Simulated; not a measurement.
**TiTe2: response to strain**

Aim: deform TiTe2 (equal xy, yz and zx engineering shear strains of +1 %) and compute stress, forces and field gradients with LAPW, PAW and all-electron datasets made for the crystal.

Computed with an electronic-structure code (DFT PBEsol, scalar-relativistic, unless a step's input says otherwise).

**1. The starting structure**

It takes space group P-3m1 (No. 164, trigonal). Conventional cell: a = 3.777 Å, b = 3.777 Å, c = 6.498 Å, α = 90.00°, β = 90.00°, γ = 120.00°. Around Ti (site symmetry -3m) lie 6 Te at 2.77 Å. Te (site symmetry 3m) is surrounded by 3 Ti at 2.77 Å.

As a file:

```
Ti Te
1.0
     3.77700    0.00000    0.00000
    -1.88850    3.27098    0.00000
     0.00000    0.00000    6.49800
Ti Te
1 2
Direct
  0.00000 0.00000 0.00000
  0.66667 0.33333 0.26280
  0.33333 0.66667 0.73720
```

Atoms are numbered in the order of the input: Ti1, Te2, Te3.

**2. The deformed structure**

Space group P-3m1 before, P-1 after.

**3. LAPW, all electrons**

input.yaml

```yaml
crystal:
  lattice:
    - [3.7770008876, 0.0188850044, 0.0188850044]
    - [-1.8721455502, 3.2615362166, 0.0069123914]
    - [0.03249, 0.03249, 6.498]
  atoms:
    - { symbol: Ti, position: [0.0, 0.0, 0.0] }
    - { symbol: Te, position: [0.6666666667, 0.3333333333, 0.2628] }
    - { symbol: Te, position: [0.3333333333, 0.6666666667, 0.7372] }
kpoints:
  mp_grid: { grid: [13, 13, 7] }
  band_path:
    path:
      - [0.0, 0.0, 0.0]
      - [0.0, -0.5, 0.0]
      - [0.0, 0.0, 0.5]
      - [0.0, 0.0, 0.0]
      - [-0.5, 0.0, 0.0]
      - [-0.5, 0.5, -0.5]
      - [0.0, 0.0, 0.0]
      - [-0.5, 0.0, -0.5]
      - [-0.5, 0.5, 0.0]
    npoints: 5
scf:
  occupations: { method: fermi_dirac, width: 0.03 }
hamiltonian:
  xc: pbesol
  pseudopotentials: { kind: all_electron, lapw: { basis_error: 0.001 } }
output:
  forces: true
  stress: true
  eigenvalues: true
```

On the command line:

```sh
$ dft run input.yaml --threads 1 --pin off --max-ram 4096MiB --backend cpu --events-out ev --progress --plain --runs-dir out
```

What it wrote (excerpt; [...] marks lines left out):

```text
LAPW: plane waves up to 7.983 Å⁻¹, error target 1.0e-3 eV per atom; small_component_spin mean_spin; Ti in spheres of 1.343 Å, 12 of its electrons in bands, Dirac shells []; Te in spheres of 1.414 Å, 24 of its electrons in bands, Dirac shells []
[...]
Pseudopotentials: kind: all_electron
Pseudopotential: Ti, LAPW, valence charge 12, Koelling and Harmon's equation, gaussian nucleus
Pseudopotential: Te, LAPW, valence charge 24, Koelling and Harmon's equation, gaussian nucleus
Functional definition: PBEsol
[...]
Crystal: 3 atoms, lattice volume = 80.273 Å³
Basis set: ecut = 242.81309179077616 eV, 709 PW (Γ), exchange–correlation at level 2
Bands: 36, of which v1, the nominal top of the filled ones, is band 30 counted from 1 (29 counted from 0)
Symmetry: 2 space group operations
Space group: P-1 (ITA 2), of the structure as read, at distance tolerance 4.3e-5 Å
k-points: 592 of 1183
[...]
SCF iter   1: F=—  HF=-392821.890725 eV  |F-HF|=—  |Δ(HF+E_count)|=         —  Δρ=2.03e-2  dr2=1.24e0  ethr=2.07e-3  ⟨swp⟩=2.0  Hψ=145449  notcnv=0
[...]
the basis was enlarged: its passes take 282.7 KiB over the memory plan, 1 of 1 planned eigensolver slots
[...]
SCF iter   8: F=-392821.593491 eV  HF=-392821.593491 eV  |F-HF|=1.22e-9  |Δ(HF+E_count)|=   5.82e-9  Δρ=3.74e-6  dr2=9.29e-9  ethr=4.58e-10  ⟨swp⟩=2.0  Hψ=63915  notcnv=0
[...]
NSCF: frozen V_eff on 41 k-points
SCF converged after 8 iterations
Free energy (F): -392821.593491 eV
[...]
E sigma→0 (E₀):  -392821.591548 eV
Entropy (-TS):   -0.003887 eV (-1.296 meV/atom)
Fermi energy:    11.935691 eV
[...]
--- Forces (eV/Å), atoms counted from 1 ---
  atom   1  Ti     0.00000000     0.00000000     0.00000000
  atom   2  Te    -0.08104763    -0.06270907    -0.10491769
  atom   3  Te     0.08104763     0.06270907     0.10491769
[...]
--- Stress (GPa, compression-positive) ---
       -2.745549      -0.491655      -0.699783
       -0.491655      -2.412583      -0.541297
       -0.699783      -0.541297      -1.526633
  P = ⅓ Tr σ = -2.2283 GPa (-22.283 kbar)
--- Band table (eV; the first three rows and the last of 592) ---
[...]
```

It took 83 s on 1 thread of AMD EPYC 9R45 (Zen 5), shared host; peak memory 2.8 GiB.

Read from it: pressure -2.23 GPa; no gap; largest force 0.147 eV/Å.

**4. PAW on the default files**

input.yaml

```yaml
crystal:
  lattice:
    - [3.7770008876, 0.0188850044, 0.0188850044]
    - [-1.8721455502, 3.2615362166, 0.0069123914]
    - [0.03249, 0.03249, 6.498]
  atoms:
    - { symbol: Ti, position: [0.0, 0.0, 0.0] }
    - { symbol: Te, position: [0.6666666667, 0.3333333333, 0.2628] }
    - { symbol: Te, position: [0.3333333333, 0.6666666667, 0.7372] }
kpoints:
  mp_grid: { grid: [13, 13, 7] }
scf:
  occupations: { method: fermi_dirac, width: 0.03 }
hamiltonian:
  xc: pbesol
  pseudopotentials: { kind: paw }
output:
  forces: true
  stress: true
  eigenvalues: true
  efg: { contact_densities: true }
```

On the command line:

```sh
$ dft run input.yaml --threads 1 --pin off --max-ram 4096MiB --backend cpu --events-out ev --progress --plain --runs-dir out
```

What it wrote (excerpt; [...] marks lines left out):

```text
Te: output.efg is read without spin–orbit coupling, which moves field gradients at and beside such atoms by some per cent and up to a factor of two; PAW files take it under magnetization.noncollinear and magnetization.spin_orbit
[...]
Pseudopotentials: kind: paw
Pseudopotential: Ti, paw, valence charge 12, recommended cutoff 420 eV (normal)
Pseudopotential: Te, paw, valence charge 16, recommended cutoff 420 eV (normal)
Functional definition: PBEsol
[...]
Crystal: 3 atoms, lattice volume = 80.273 Å³
Basis set: ecut = 420 eV, 1589 PW (Γ), exchange–correlation on 54×54×90 points (8 copies of the dense FFT grid, shifted against one another)
Bands: 27, of which v1, the nominal top of the filled ones, is band 22 counted from 1 (21 counted from 0)
Symmetry: 2 space group operations
Space group: P-1 (ITA 2), of the structure as read, at distance tolerance 4.3e-5 Å
k-points: 592 of 1183
[...]
  atom   2  Te    -0.08114805    -0.06277874    -0.10403252
  atom   3  Te     0.08114805     0.06277874     0.10403252
[...]
--- Stress (GPa, compression-positive) ---
       -2.747873      -0.491925      -0.700137
       -0.491925      -2.414558      -0.541472
       -0.700137      -0.541472      -1.528304
  P = ⅓ Tr σ = -2.2302 GPa (-22.302 kbar)
--- PAW observables at the nuclei: V_zz in 10²¹ V/m², potentials from the cell's mean, atoms counted from 1 ---
  atom   1  Ti V_zz =    -3.005499   η = 0.2702   by run symmetry: allowed
            electrostatic potential = -2528.271889 V   contact ρ = 56636.389492 e/Å³
  atom   2  Te V_zz =    -6.531089   η = 0.2514   by run symmetry: allowed
            electrostatic potential = -8649.027162 V   contact ρ = 1466658.615368 e/Å³
  atom   3  Te V_zz =    -6.531089   η = 0.2514   by run symmetry: allowed
            electrostatic potential = -8649.027162 V   contact ρ = 1466658.615368 e/Å³
--- Band table (eV; the first three rows and the last of 592) ---
[... band rows left out ...]
[...]
```

Run time: 17 s. Hardware: 1 thread of AMD EPYC 9R45 (Zen 5), shared host; peak memory 1.2 GiB.

Read from it: pressure -2.23 GPa; no gap; largest force 0.146 eV/Å; Vzz Ti1 -3.01 (η = 0.27), Te2 -6.53 (η = 0.25) (10²¹ V/m²).

**5. All-electron PAW on datasets made for the crystal**

input.yaml: that of step 4 with these lines changed.

```diff
@@ -15,3 +15,3 @@
   xc: pbesol
-  pseudopotentials: { kind: paw }
+  pseudopotentials: { kind: all_electron, datasets: crystal }
 output:
```

On the command line:

```sh
$ dft run input.yaml --threads 1 --pin off --max-ram 4096MiB --backend cpu --events-out ev --progress --plain --runs-dir out
```

What it wrote (excerpt; [...] marks lines left out):

```text
[...]
Te: output.efg is read without spin–orbit coupling, which moves field gradients at and beside such atoms by some per cent and up to a factor of two; PAW files take it under magnetization.noncollinear and magnetization.spin_orbit
[...]
Pseudopotentials: kind: all_electron
Pseudopotential: Ti, paw, valence charge 12, recommended cutoff 240 eV (normal), Koelling and Harmon's equation, gaussian nucleus
Pseudopotential: Te, paw, valence charge 16, recommended cutoff 240 eV (normal), Koelling and Harmon's equation, gaussian nucleus
Functional definition: PBEsol
[...]
Crystal: 3 atoms, lattice volume = 80.273 Å³
Basis set: ecut = 240 eV, 681 PW (Γ), exchange–correlation on 40×40×72 points (8 copies of the dense FFT grid, shifted against one another)
Bands: 27, of which v1, the nominal top of the filled ones, is band 22 counted from 1 (21 counted from 0)
Symmetry: 2 space group operations
[...]
  atom   2  Te    -0.08106203    -0.06271967    -0.10466592
  atom   3  Te     0.08106203     0.06271967     0.10466592
[...]
--- Stress (GPa, compression-positive) ---
       -2.747562      -0.491671      -0.699866
       -0.491671      -2.414503      -0.541349
       -0.699866      -0.541349      -1.527982
  P = ⅓ Tr σ = -2.2300 GPa (-22.300 kbar)
--- PAW observables at the nuclei: V_zz in 10²¹ V/m², potentials from the cell's mean, atoms counted from 1 ---
  atom   1  Ti V_zz =    -3.000018   η = 0.2691   by run symmetry: allowed
            electrostatic potential = -2526.849104 V   contact ρ = 56683.325598 e/Å³
  atom   2  Te V_zz =    -6.619439   η = 0.2486   by run symmetry: allowed
            electrostatic potential = -8647.043013 V   contact ρ = 1466484.480345 e/Å³
  atom   3  Te V_zz =    -6.619439   η = 0.2486   by run symmetry: allowed
            electrostatic potential = -8647.043013 V   contact ρ = 1466484.480345 e/Å³
--- Band table (eV; the first three rows and the last of 592) ---
[... band rows left out ...]
[...]
```

Run time: 56 s. Hardware: 1 thread of AMD EPYC 9R45 (Zen 5), shared host; peak memory 2.2 GiB.

Read from it: pressure -2.23 GPa; no gap; largest force 0.146 eV/Å; Vzz Ti1 -3.00 (η = 0.27), Te2 -6.62 (η = 0.25) (10²¹ V/m²).

**6. Stress and forces compared**

Stress (GPa, compression positive):

| method | xx | yy | zz | yz | xz | xy |
| --- | --- | --- | --- | --- | --- | --- |
| LAPW | -2.75 | -2.41 | -1.53 | -0.54 | -0.70 | -0.49 |
| PAW | -2.75 | -2.41 | -1.53 | -0.54 | -0.70 | -0.49 |
| crystal datasets | -2.75 | -2.41 | -1.53 | -0.54 | -0.70 | -0.49 |

Forces (eV/Å):

| atom | LAPW x | LAPW y | LAPW z | PAW x | PAW y | PAW z | crystal datasets x | crystal datasets y | crystal datasets z |
| --- | --- | --- | --- | --- | --- | --- | --- | --- | --- |
| Ti1 | 0.000 | 0.000 | 0.000 | 0.000 | 0.000 | 0.000 | 0.000 | 0.000 | 0.000 |
| Te2 | -0.081 | -0.063 | -0.105 | -0.081 | -0.063 | -0.104 | -0.081 | -0.063 | -0.105 |
| Te3 | 0.081 | 0.063 | 0.105 | 0.081 | 0.063 | 0.104 | 0.081 | 0.063 | 0.105 |

```
          method  pressure (GPa)  largest force (eV/Å)  Vzz Ti1 (10²¹ V/m²)  Vzz Te2 (10²¹ V/m²)  SCF cycles, by the record's count
            LAPW           -2.23                 0.147                    –                    –                                  8
             PAW           -2.23                 0.146                -3.01                -6.53                                  6
crystal datasets           -2.23                 0.146                -3.00                -6.62                                 13
```

**7. Results**

| quantity | value |
| --- | --- |
| pressure | LAPW -2.23, PAW -2.23, crystal datasets -2.23 GPa |
| largest shear or deviatoric stress (LAPW) | 0.70 GPa |

**Reading.** The largest part of the stress beyond the pressure is 0.70 GPa in size; the atoms are carried along and not relaxed. No run of the undeformed cell stands beside it, so pressure and stress hold what the given cell had before the change, as far as its symmetry allows. PAW: stress within 0.01 GPa of LAPW, forces within 1 meV/Å. Crystal datasets: stress within 0.01 GPa of LAPW, forces within 1 meV/Å. Spin-orbit coupling is left out, though the cell holds Te; in elements this heavy it can shift bands and gaps by tenths of an eV.
